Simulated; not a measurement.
# C₁₂H₁₂NS₂+: a spread of methods and bases

Aim: run C₁₂H₁₂NS₂+ under a spread of inputs, and see what each costs and gives.

The runs use an electronic-structure code, Gaussian basis; the settings change from run to run.

### Step 1. The geometry

The structure was relaxed beforehand with PBE-D4/def2-SVP.

SMILES `CN1C=CC(=C/C=C/c2scc[s+]2)C=C1`, 27 atoms, charge 1, spin multiplicity 1.

Atoms are counted from 1 here; the program's logs count them from 0.

Bond lengths: C1–N2 1.467 Å, C1–H16 1.109 Å, C1–H17 1.105 Å, C1–H18 1.105 Å, N2–C3 1.372 Å, N2–C15 1.371 Å, C3–C4 1.377 Å, C3–H19 1.099 Å, C4–C5 1.435 Å, C4–H20 1.098 Å, C5–C6 1.425 Å, C5–C14 1.433 Å, C6–C7 1.391 Å, C6–H21 1.103 Å, C7–C8 1.408 Å, C7–H22 1.105 Å, C8–C9 1.397 Å, C8–H23 1.102 Å and more. Angles: N2–C1–H16 110.6°, N2–C1–H17 109.6°, N2–C1–H18 109.7°, H16–C1–H17 109.1°, H16–C1–H18 109.2°, H17–C1–H18 108.7°, C1–N2–C3 120.3°, C1–N2–C15 120.6°, C3–N2–C15 119.0°, N2–C3–C4 121.8°, N2–C3–H19 116.0°, C4–C3–H19 122.2°, C3–C4–C5 121.2°, C3–C4–H20 117.7°, C5–C4–H20 121.2°, C4–C5–C6 124.7°, C4–C5–C14 115.0°, C6–C5–C14 120.3° and more.

### Step 2. B3LYP/def2-mTZVP

Options: D3(BJ) dispersion, the search for lower states set to off.

in.yaml

```yaml
crystal:
  periodic: [false, false, false]
  atoms:
    - {symbol: C, position_ang: [-5.199207, 0.823974, -0.236307]}
    - {symbol: N, position_ang: [-3.822157, 0.318451, -0.203342]}
    - {symbol: C, position_ang: [-2.779168, 1.165888, 0.072193]}
    - {symbol: C, position_ang: [-1.471586, 0.734916, 0.060341]}
    - {symbol: C, position_ang: [-1.141411, -0.627760, -0.243719]}
    - {symbol: C, position_ang: [0.181265, -1.156690, -0.266408]}
    - {symbol: C, position_ang: [1.351754, -0.451458, -0.007240]}
    - {symbol: C, position_ang: [2.637559, -1.025093, -0.029860]}
    - {symbol: C, position_ang: [3.828646, -0.340557, 0.224209]}
    - {symbol: S, position_ang: [3.936479, 1.367525, 0.601168]}
    - {symbol: C, position_ang: [5.671348, 1.410386, 0.772286]}
    - {symbol: C, position_ang: [6.336870, 0.243296, 0.580859]}
    - {symbol: S, position_ang: [5.374847, -1.155278, 0.190553]}
    - {symbol: C, position_ang: [-2.262614, -1.473218, -0.531414]}
    - {symbol: C, position_ang: [-3.552853, -0.991161, -0.506433]}
    - {symbol: H, position_ang: [-5.441824, 1.227756, -1.240480]}
    - {symbol: H, position_ang: [-5.900232, 0.004237, 0.003565]}
    - {symbol: H, position_ang: [-5.319459, 1.624866, 0.515940]}
    - {symbol: H, position_ang: [-3.051923, 2.204851, 0.304951]}
    - {symbol: H, position_ang: [-0.690570, 1.469179, 0.298839]}
    - {symbol: H, position_ang: [0.273395, -2.228274, -0.509150]}
    - {symbol: H, position_ang: [1.281004, 0.624601, 0.234169]}
    - {symbol: H, position_ang: [2.724128, -2.099301, -0.262370]}
    - {symbol: H, position_ang: [6.136778, 2.374363, 1.022209]}
    - {symbol: H, position_ang: [7.426254, 0.114935, 0.652361]}
    - {symbol: H, position_ang: [-2.104340, -2.533789, -0.773793]}
    - {symbol: H, position_ang: [-4.422961, -1.626644, -0.723139]}
basis:
  gaussian: {orbitals: def2-mTZVP}
total_charge: 1
hamiltonian: {xc: {name: B3LYP}, dispersion: d3bj}
scf: {lower_state_search: off}
```

On the command line:

```console
> dft run in.yaml --threads 4 --pin off --events-out ev --progress --plain --max-ram 9574MiB
```

Output:

```text
Functional definition: B3LYP
  name "B3LYP"
  cite "Stephens, Devlin, Chabalowski & Frisch, J. Phys. Chem. 98, 11623 (1994) doi:10.1021/j100096a001"
  cite "Becke, Phys. Rev. A 38, 3098 (1988) doi:10.1103/PhysRevA.38.3098"
  cite "Lee, Yang & Parr, Phys. Rev. B 37, 785 (1988) doi:10.1103/PhysRevB.37.785"
  cite "Vosko, Wilk & Nusair, Can. J. Phys. 58, 1200 (1980) doi:10.1139/p80-159"
  parameter a0 = 0.2
  parameter ax = 0.72
  parameter ac = 0.81
  exchange = (1 - a0 - ax)*slater_x + ax*b88_x + a0*exact_x
  correlation = (1 - ac)*vwn_rpa_c + ac*lyp_c
these checks for a lower state are left out or cut short: stability, starts, cluster_reference, orbital_swaps, neighbouring_geometries, increment
3332 factors; their error is unknown
mean field evaluation 1: about -35763.2306 eV, gradient 1.2e2 eV
mean field evaluation 2: about -35657.1782 eV, gradient 2.1e2 eV
mean field evaluation 4: about -35794.8884 eV, gradient 3.4e1 eV
mean field evaluation 8: about -35798.4636 eV, gradient 9.6e-1 eV
mean field evaluation 16: about -35798.4899 eV, gradient 5.4e-2 eV
mean field -35798.48987503 eV, -1315.5702378196 hartree, gradient 1.3e-6 eV, S^2 0.000000; 0 other end points of the search recorded, 0 dependent functions left out
reference -35798.49032240 eV, -1315.5702542598 hartree; 61, 61 occupied and 266, 266 virtual orbitals, 3332 factors
Total energy: -35800.09813857 eV, -1315.6293404143 hartree
Checks for a lower state left out: stability, starts, cluster_reference, orbital_swaps, neighbouring_geometries, increment
```

Wall time 18 s (4 threads of Intel Xeon at 2.70GHz, shared host); peak memory 1.6 GiB.

### Step 3. wPBEh/def2-mTZVP

This run has density fitting with def2-universal-jkfit, a grid of angular degree 11, a point charge of 0.50 e beside it.

Edit in.yaml of step 2 so:

```diff
@@ -31,5 +31,5 @@
 basis:
-  gaussian: {orbitals: def2-mTZVP}
+  gaussian: {orbitals: def2-mTZVP, fitting: {mean_field: def2-universal-jkfit}, final_grid: {core_spheres: 5, valence_spheres: 4, degree: 11}, point_charges: [{charge: 0.50, position_ang: [10.528, 0.410, 0.636]}]}
 total_charge: 1
-hamiltonian: {xc: {name: B3LYP}, dispersion: d3bj}
-scf: {lower_state_search: off}
+hamiltonian: {xc: {name: wPBEh}}
+output: {forces: true}
```

The command is unchanged.

Output, shortened:

```text
Functional definition: wPBEh
  name "wPBEh"
  cite "Heyd, Scuseria & Ernzerhof, J. Chem. Phys. 118, 8207 (2003) doi:10.1063/1.1564060"
  cite "Krukau, Vydrov, Izmaylov & Scuseria, J. Chem. Phys. 125, 224106 (2006) doi:10.1063/1.2404663"
  cite "Heyd & Scuseria, J. Chem. Phys. 120, 7274 (2004) doi:10.1063/1.1668634"
  cite "Ernzerhof & Perdew, J. Chem. Phys. 109, 3313 (1998) doi:10.1063/1.476928"
  cite "Perdew, Burke & Ernzerhof, Phys. Rev. Lett. 77, 3865 (1996) doi:10.1103/PhysRevLett.77.3865"
  parent pbe
[...]
1449 factors; integrals over basis functions are off by at most 4.0e-1 eV
1449 factors; integrals over basis functions are off by at most 1.8e-7 eV
[...]
mean field -35774.54120995 eV, -1314.6901406105 hartree, gradient 4.9e-5 eV, S^2 0.000000; 0 other end points of the search recorded, 0 dependent functions left out
[...]
Atom 17 at    -5.319459     1.624866     0.515940 Å, force     0.040593    -0.385634    -0.368830 eV/Å
Atom 18 at    -3.051923     2.204851     0.304951 Å, force     0.241193    -0.577045    -0.118903 eV/Å
Atom 19 at    -0.690570     1.469179     0.298839 Å, force    -0.422618    -0.404479    -0.138811 eV/Å
Atom 20 at     0.273395    -2.228274    -0.509150 Å, force    -0.195471     0.505105     0.102882 eV/Å
Atom 21 at     1.281004     0.624601     0.234169 Å, force     0.106144    -0.515559    -0.107278 eV/Å
Atom 22 at     2.724128    -2.099301    -0.262370 Å, force    -0.160785     0.494313     0.101116 eV/Å
Atom 23 at     6.136778     2.374363     1.022209 Å, force    -0.213587    -0.538766    -0.131477 eV/Å
Atom 24 at     7.426254     0.114935     0.652361 Å, force    -0.684057     0.139403    -0.008374 eV/Å
Atom 25 at    -2.104340    -2.533789    -0.773793 Å, force    -0.210759     0.555574     0.114704 eV/Å
Atom 26 at    -4.422961    -1.626644    -0.723139 Å, force     0.471336     0.412360     0.129597 eV/Å
Dipole moment:    -1.872167     0.296455    -0.072027 e Å
```

Run time: 27 s. Hardware: 4 threads of Intel Xeon at 2.70GHz, shared host; peak memory 2 GiB.

Largest force 0.934 eV/Å.

### Step 4. PBEsol/6-31++G**

Options: atoms shaken by 0.15 Å, the search for lower states set to light.

in.yaml

```yaml
crystal:
  periodic: [false, false, false]
  atoms:
    - {symbol: C, position_ang: [-5.186273, 0.720375, -0.516509]}
    - {symbol: N, position_ang: [-3.840324, 0.220769, -0.302433]}
    - {symbol: C, position_ang: [-2.931900, 1.246953, 0.040091]}
    - {symbol: C, position_ang: [-1.621387, 0.758667, 0.195333]}
    - {symbol: C, position_ang: [-0.948267, -0.584988, -0.225161]}
    - {symbol: C, position_ang: [0.360680, -1.087822, -0.258230]}
    - {symbol: C, position_ang: [1.270735, -0.500971, 0.117626]}
    - {symbol: C, position_ang: [2.560784, -0.889453, 0.013843]}
    - {symbol: C, position_ang: [3.787239, -0.201380, -0.111063]}
    - {symbol: S, position_ang: [3.943761, 1.447670, 0.577302]}
    - {symbol: C, position_ang: [5.690092, 1.515812, 0.717979]}
    - {symbol: C, position_ang: [6.283410, 0.023942, 0.513676]}
    - {symbol: S, position_ang: [5.338119, -1.010310, 0.339749]}
    - {symbol: C, position_ang: [-2.339932, -1.498629, -0.562682]}
    - {symbol: C, position_ang: [-3.598983, -1.269697, -0.441980]}
    - {symbol: H, position_ang: [-5.198331, 1.227580, -1.185620]}
    - {symbol: H, position_ang: [-5.765709, -0.117713, 0.094716]}
    - {symbol: H, position_ang: [-5.459480, 1.627966, 0.476099]}
    - {symbol: H, position_ang: [-2.848407, 2.222324, 0.157410]}
    - {symbol: H, position_ang: [-1.104911, 1.195913, 0.355361]}
    - {symbol: H, position_ang: [0.198982, -2.361805, -0.338478]}
    - {symbol: H, position_ang: [1.558788, 0.641451, 0.237296]}
    - {symbol: H, position_ang: [2.772513, -2.100774, -0.176088]}
    - {symbol: H, position_ang: [6.139351, 2.659102, 1.121420]}
    - {symbol: H, position_ang: [7.553514, 0.171772, 0.671908]}
    - {symbol: H, position_ang: [-2.007618, -2.412726, -0.512624]}
    - {symbol: H, position_ang: [-4.477664, -1.327821, -0.557539]}
basis:
  gaussian: {orbitals: "6-31++G**"}
total_charge: 1
hamiltonian: {xc: {name: PBEsol}}
scf: {lower_state_search: light}
output: {forces: true}
```

Same command.

Output, shortened:

```text
Functional definition: PBEsol
  name "PBEsol"
  cite "Perdew et al., Phys. Rev. Lett. 100, 136406 (2008) doi:10.1103/PhysRevLett.100.136406"
  cite "Perdew, Burke & Ernzerhof, Phys. Rev. Lett. 77, 3865 (1996) doi:10.1103/PhysRevLett.77.3865"
  parent pbesol
[...]
3706 factors; their error is unknown
[...]
mean field -35647.88553642 eV, -1310.0356304586 hartree, gradient 1.4e-5 eV, S^2 0.000000; 1 other end points of the search recorded, 0 dependent functions left out
[...]
reference -35647.88568236 eV, -1310.0356358221 hartree; 61, 61 occupied and 304, 304 virtual orbitals, 3706 factors
Total energy: -35647.88568236 eV, -1310.0356358221 hartree
Atom 0 at    -5.186273     0.720375    -0.516509 Å, force    -0.191853   -10.475958    21.375819 eV/Å
Atom 1 at    -3.840324     0.220769    -0.302433 Å, force     0.917734     3.749700     0.863108 eV/Å
[...]
Atom 17 at    -5.459480     1.627966     0.476099 Å, force     0.992648    -2.187740    -2.551708 eV/Å
Atom 18 at    -2.848407     2.222324     0.157410 Å, force    -1.806106     5.300332     0.490274 eV/Å
Atom 19 at    -1.104911     1.195913     0.355361 Å, force    36.527656    32.331672    12.083864 eV/Å
Atom 20 at     0.198982    -2.361805    -0.338478 Å, force     1.345047     3.203388    -0.230778 eV/Å
Atom 21 at     1.558788     0.641451     0.237296 Å, force    -2.465205    -1.018566     0.074397 eV/Å
Atom 22 at     2.772513    -2.100774    -0.176088 Å, force    -0.634177     2.644078     0.299927 eV/Å
Atom 23 at     6.139351     2.659102     1.121420 Å, force    -0.875642    -3.694340    -1.458521 eV/Å
Atom 24 at     7.553514     0.171772     0.671908 Å, force    -3.722374    -1.278957    -0.674520 eV/Å
Atom 25 at    -2.007618    -2.412726    -0.512624 Å, force     1.677169    -6.036318    -0.499039 eV/Å
Atom 26 at    -4.477664    -1.327821    -0.557539 Å, force   -12.746529    -4.450763    -1.975963 eV/Å
Dipole moment:    -0.237639     0.307934     0.202262 e Å
```

Wall time 31 s (4 threads of Intel Xeon at 2.70GHz, shared host); peak memory 0.79 GiB.

Largest force 50.256 eV/Å.

### Step 5. revPBE0/aug-cc-pVDZ

Set apart from the defaults: finite nuclei.

in.yaml

```yaml
crystal:
  periodic: [false, false, false]
  atoms:
    - {symbol: C, position_ang: [-5.199207, 0.823974, -0.236307]}
    - {symbol: N, position_ang: [-3.822157, 0.318451, -0.203342]}
    - {symbol: C, position_ang: [-2.779168, 1.165888, 0.072193]}
    - {symbol: C, position_ang: [-1.471586, 0.734916, 0.060341]}
    - {symbol: C, position_ang: [-1.141411, -0.627760, -0.243719]}
    - {symbol: C, position_ang: [0.181265, -1.156690, -0.266408]}
    - {symbol: C, position_ang: [1.351754, -0.451458, -0.007240]}
    - {symbol: C, position_ang: [2.637559, -1.025093, -0.029860]}
    - {symbol: C, position_ang: [3.828646, -0.340557, 0.224209]}
    - {symbol: S, position_ang: [3.936479, 1.367525, 0.601168]}
    - {symbol: C, position_ang: [5.671348, 1.410386, 0.772286]}
    - {symbol: C, position_ang: [6.336870, 0.243296, 0.580859]}
    - {symbol: S, position_ang: [5.374847, -1.155278, 0.190553]}
    - {symbol: C, position_ang: [-2.262614, -1.473218, -0.531414]}
    - {symbol: C, position_ang: [-3.552853, -0.991161, -0.506433]}
    - {symbol: H, position_ang: [-5.441824, 1.227756, -1.240480]}
    - {symbol: H, position_ang: [-5.900232, 0.004237, 0.003565]}
    - {symbol: H, position_ang: [-5.319459, 1.624866, 0.515940]}
    - {symbol: H, position_ang: [-3.051923, 2.204851, 0.304951]}
    - {symbol: H, position_ang: [-0.690570, 1.469179, 0.298839]}
    - {symbol: H, position_ang: [0.273395, -2.228274, -0.509150]}
    - {symbol: H, position_ang: [1.281004, 0.624601, 0.234169]}
    - {symbol: H, position_ang: [2.724128, -2.099301, -0.262370]}
    - {symbol: H, position_ang: [6.136778, 2.374363, 1.022209]}
    - {symbol: H, position_ang: [7.426254, 0.114935, 0.652361]}
    - {symbol: H, position_ang: [-2.104340, -2.533789, -0.773793]}
    - {symbol: H, position_ang: [-4.422961, -1.626644, -0.723139]}
basis:
  gaussian: {orbitals: aug-cc-pVDZ, nuclear_model: gaussian}
total_charge: 1
hamiltonian: {xc: {name: revPBE0}}
scf: {omitted_lower_state_checks: [starts]}
output: {forces: true}
```

The command is unchanged.

Output, shortened:

```text
Functional definition: revPBE0
  name "revPBE0"
  cite "Zhang & Yang, Phys. Rev. Lett. 80, 890 (1998) doi:10.1103/PhysRevLett.80.890"
  cite "Adamo & Barone, J. Chem. Phys. 110, 6158 (1999) doi:10.1063/1.478522"
  cite "Perdew, Burke & Ernzerhof, Phys. Rev. Lett. 77, 3865 (1996) doi:10.1103/PhysRevLett.77.3865"
[...]
4666 factors; integrals over basis functions are off by at most 6.9e-4 eV
[...]
mean field -35785.88707724 eV, -1315.1070935433 hartree, gradient 7.7e-5 eV, S^2 0.000000; 0 other end points of the search recorded, 0 dependent functions left out
[...]
reference -35785.88722233 eV, -1315.1070988750 hartree; 61, 61 occupied and 400, 400 virtual orbitals, 4666 factors
Total energy: -35785.88722233 eV, -1315.1070988750 hartree
Atom 0 at    -5.199207     0.823974    -0.236307 Å, force    -0.358036     0.138955    -0.036495 eV/Å
[...]
Atom 18 at    -3.051923     2.204851     0.304951 Å, force     0.094394    -0.370821    -0.085496 eV/Å
Atom 19 at    -0.690570     1.469179     0.298839 Å, force    -0.303600    -0.235825    -0.081689 eV/Å
Atom 20 at     0.273395    -2.228274    -0.509150 Å, force    -0.034878     0.355566     0.078619 eV/Å
Atom 21 at     1.281004     0.624601     0.234169 Å, force     0.019587    -0.386659    -0.085145 eV/Å
Atom 22 at     2.724128    -2.099301    -0.262370 Å, force    -0.019989     0.362366     0.080755 eV/Å
Atom 23 at     6.136778     2.374363     1.022209 Å, force    -0.157709    -0.333192    -0.084223 eV/Å
Atom 24 at     7.426254     0.114935     0.652361 Å, force    -0.374820     0.045367    -0.023554 eV/Å
Atom 25 at    -2.104340    -2.533789    -0.773793 Å, force    -0.072945     0.356203     0.080447 eV/Å
Atom 26 at    -4.422961    -1.626644    -0.723139 Å, force     0.309545     0.228367     0.075706 eV/Å
Dipole moment:    -1.273938     0.308184    -0.027514 e Å
Checks for a lower state left out: starts
```

Wall time 91 s (4 threads of Intel Xeon at 2.70GHz, shared host); peak memory 4.6 GiB.

Largest force 0.599 eV/Å.

### Step 6. All runs side by side

```csv
level,charge,multiplicity,geometry,functions,energy (eV),time
B3LYP/def2-mTZVP,1,1,relaxed,327,-35800.098,18 s
wPBEh/def2-mTZVP,1,1,"relaxed, point charge",327,-35774.541,27 s
PBEsol/6-31++G**,1,1,shaken,365,-35647.886,31 s
revPBE0/aug-cc-pVDZ,1,1,relaxed,461,-35785.887,91 s
```

### Step 7. Summary of results

| quantity | value |
| --- | --- |
| runs | 4 |
| quickest | B3LYP/def2-mTZVP, 18 s |
| slowest | revPBE0/aug-cc-pVDZ, 91 s |
| spread of total energies, same state and geometry | 14.2 eV |

What this shows: Run time spans a factor of 5, from B3LYP/def2-mTZVP to revPBE0/aug-cc-pVDZ. The jobs differ in tasks and options as well as level. The totals spread over 14 eV; they can't be compared across methods or bases. At the PBE-D4/def2-SVP geometry and in the same state, runs without warnings or point charges leave forces up to 0.60 eV/Å (revPBE0/aug-cc-pVDZ), against 50.3 eV/Å where the atoms were moved.
